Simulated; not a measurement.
The system is ZrB.

```
Zr B
1.0
     0.00000    2.32500    2.32500
     2.32500    0.00000    2.32500
     2.32500    2.32500    0.00000
Zr B
1 1
Cartesian
  0.0000 0.0000 0.0000
  2.3250 2.3250 2.3250
```

Base run:

```yaml
Program: an electronic-structure code
Functional: PBEsol
Potentials_or_basis: built-in PAW
Cutoff: 420 eV
Density_cutoff: 1680 eV
k_mesh: 10 × 10 × 10
Occupations: fermi-dirac, width 0.05 eV
Spin: no spin polarisation
Hubbard_terms: Zr d U = 1 eV
```

Its results: band gap on the k mesh none (metal or under the smearing width); pressure 30.7 GPa.

Problem. The run is repeated on the same cell with these changes: hubbard terms from Zr d U = 1 eV to none; hubbard projectors from ortho-atomic (the default) to none. What comes out?

Solution. Band gap on the k mesh none (metal or under the smearing width); pressure 29.2 GPa.

Caveats: the pressure on the cell as given is tens of GPa; the PAW data sets come from PBE, with cores solved anew for the run's functional, which leaves a small shift of forces and pressure; U without spin polarisation on a metal has little footing (some runs); the U is typed as a test and isn't derived for this compound (some runs).

Not every run made on this cell is shown here.

Wall times with 2 atoms in the input: PBEsol band structure, 1.7 s; PBEsol+U band structure, 1.9 s. They ran on 2 threads of AMD EPYC 7R43 (Zen 3). Launch command: `dft run input.yaml --threads 2 --pin off --max-ram 5632MiB --backend cpu --events-out ev --progress --plain --runs-dir out`. This isn't a like-for-like benchmark. The hosts were shared, and the program was a development build.
